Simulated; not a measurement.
**Excited configurations of Kr²⁺**

How tightly is the outer electron of Kr²⁺ held in higher orbitals? Ground state, ion and excited configurations are run in turn.

Method: Dirac Kohn-Sham, PBEsol, spin-unpolarised, spherical densities, finite nucleus; open shells fill j = l - 1/2 first. Code: a radial shooting solver on a logarithmic mesh, Libxc functionals.

## 1. The system

| Property | Result |
| --- | --- |
| element | krypton (Z = 36) |
| charge | +2 |
| electrons | 34 |
| configuration | [Ar] 3d10 4s2 4p4 |
| nuclear rms radius | 4.1884 fm |

## 2. Ground configuration: [Ar] 3d10 4s2 4p4

Input:

```text
Z 36
configuration [Ar] 3d10 4s2 4p4
relativity Dirac
functional pbe_sol,pbe_sol
spin unpolarised
j_filling energy
nucleus finite rms 4.1884 fm
c 137.035999084
```

## 3. The ion: [Ar] 3d10 4s2 4p3

Changes since step 2:

```diff
@@ -1,3 +1,3 @@
 Z 36
-configuration [Ar] 3d10 4s2 4p4
+configuration [Ar] 3d10 4s2 4p3
 relativity Dirac
```

## 4. Outer electron in 4f: [Ar] 3d10 4s2 4p3 4f1

Changes since step 3:

```diff
@@ -1,3 +1,3 @@
 Z 36
-configuration [Ar] 3d10 4s2 4p3
+configuration [Ar] 3d10 4s2 4p3 4f1
 relativity Dirac
```

## 5. Outer electron in 5d: [Ar] 3d10 4s2 4p3 5d1

Changes since step 4:

```diff
@@ -1,3 +1,3 @@
 Z 36
-configuration [Ar] 3d10 4s2 4p3 4f1
+configuration [Ar] 3d10 4s2 4p3 5d1
 relativity Dirac
```

## 6. Outer electron in 5f: [Ar] 3d10 4s2 4p3 5f1

Changes since step 5:

```diff
@@ -1,3 +1,3 @@
 Z 36
-configuration [Ar] 3d10 4s2 4p3 5d1
+configuration [Ar] 3d10 4s2 4p3 5f1
 relativity Dirac
```

## 7. Outer electron in 6d: [Ar] 3d10 4s2 4p3 6d1

Changes since step 6:

```diff
@@ -1,3 +1,3 @@
 Z 36
-configuration [Ar] 3d10 4s2 4p3 5f1
+configuration [Ar] 3d10 4s2 4p3 6d1
 relativity Dirac
```

## 8. Outer electron in 6f: [Ar] 3d10 4s2 4p3 6f1

Changes since step 7:

```diff
@@ -1,3 +1,3 @@
 Z 36
-configuration [Ar] 3d10 4s2 4p3 6d1
+configuration [Ar] 3d10 4s2 4p3 6f1
 relativity Dirac
```

## 9. Outer electron in 7p: [Ar] 3d10 4s2 4p3 7p1

Changes since step 8:

```diff
@@ -1,3 +1,3 @@
 Z 36
-configuration [Ar] 3d10 4s2 4p3 6f1
+configuration [Ar] 3d10 4s2 4p3 7p1
 relativity Dirac
```

Before running it: what results should come out? Wanted: for each run, outer orbital; excitation; binding; n*; quantum defect; <r>.

As calculated:

| outer orbital | excitation (eV) | binding (eV) | n* | quantum defect | <r> (bohr) |
| --- | --- | --- | --- | --- | --- |
| 4f | 28.724 | 8.016 | 3.908 | 0.092 | 5.487 |
| 5d | 27.579 | 9.160 | 3.656 | 1.344 | 5.906 |
| 5f | 31.326 | 5.414 | 4.756 | 0.244 | 9.421 |
| 6d | 31.007 | 5.732 | 4.622 | 1.378 | 10.01 |
| 6f | 32.920 | 3.819 | 5.662 | 0.338 | 14.39 |
| 7p | 31.631 | 5.108 | 4.896 | 2.104 | 12.01 |

Binding is E(ion) − E, and n* = 3/√(2·binding) in atomic units. The Δ-SCF energy to the ion that was run is 36.739 eV (NIST's first ionisation energy, to the ion's ground state: 35.84 eV, measured). Mean quantum defects: f 0.22, d 1.36, p 2.10. They fall with l, since high-l orbitals stay out of the core. Self-interaction in the functional shifts them, so they are the method's values and not measured ones. Spin polarisation and multiplet splitting are left out, so open shells lie too high by an amount that depends on their filling.

**Sources of the measured values.**

From NIST: ionisation energy of Kr²⁺ 35.838 ± 0.02 eV.

Run times: 8 timed runs behind this took 0.1 to 0.13 s of wall time each (median 0.12 s), on one thread (processor not recorded).
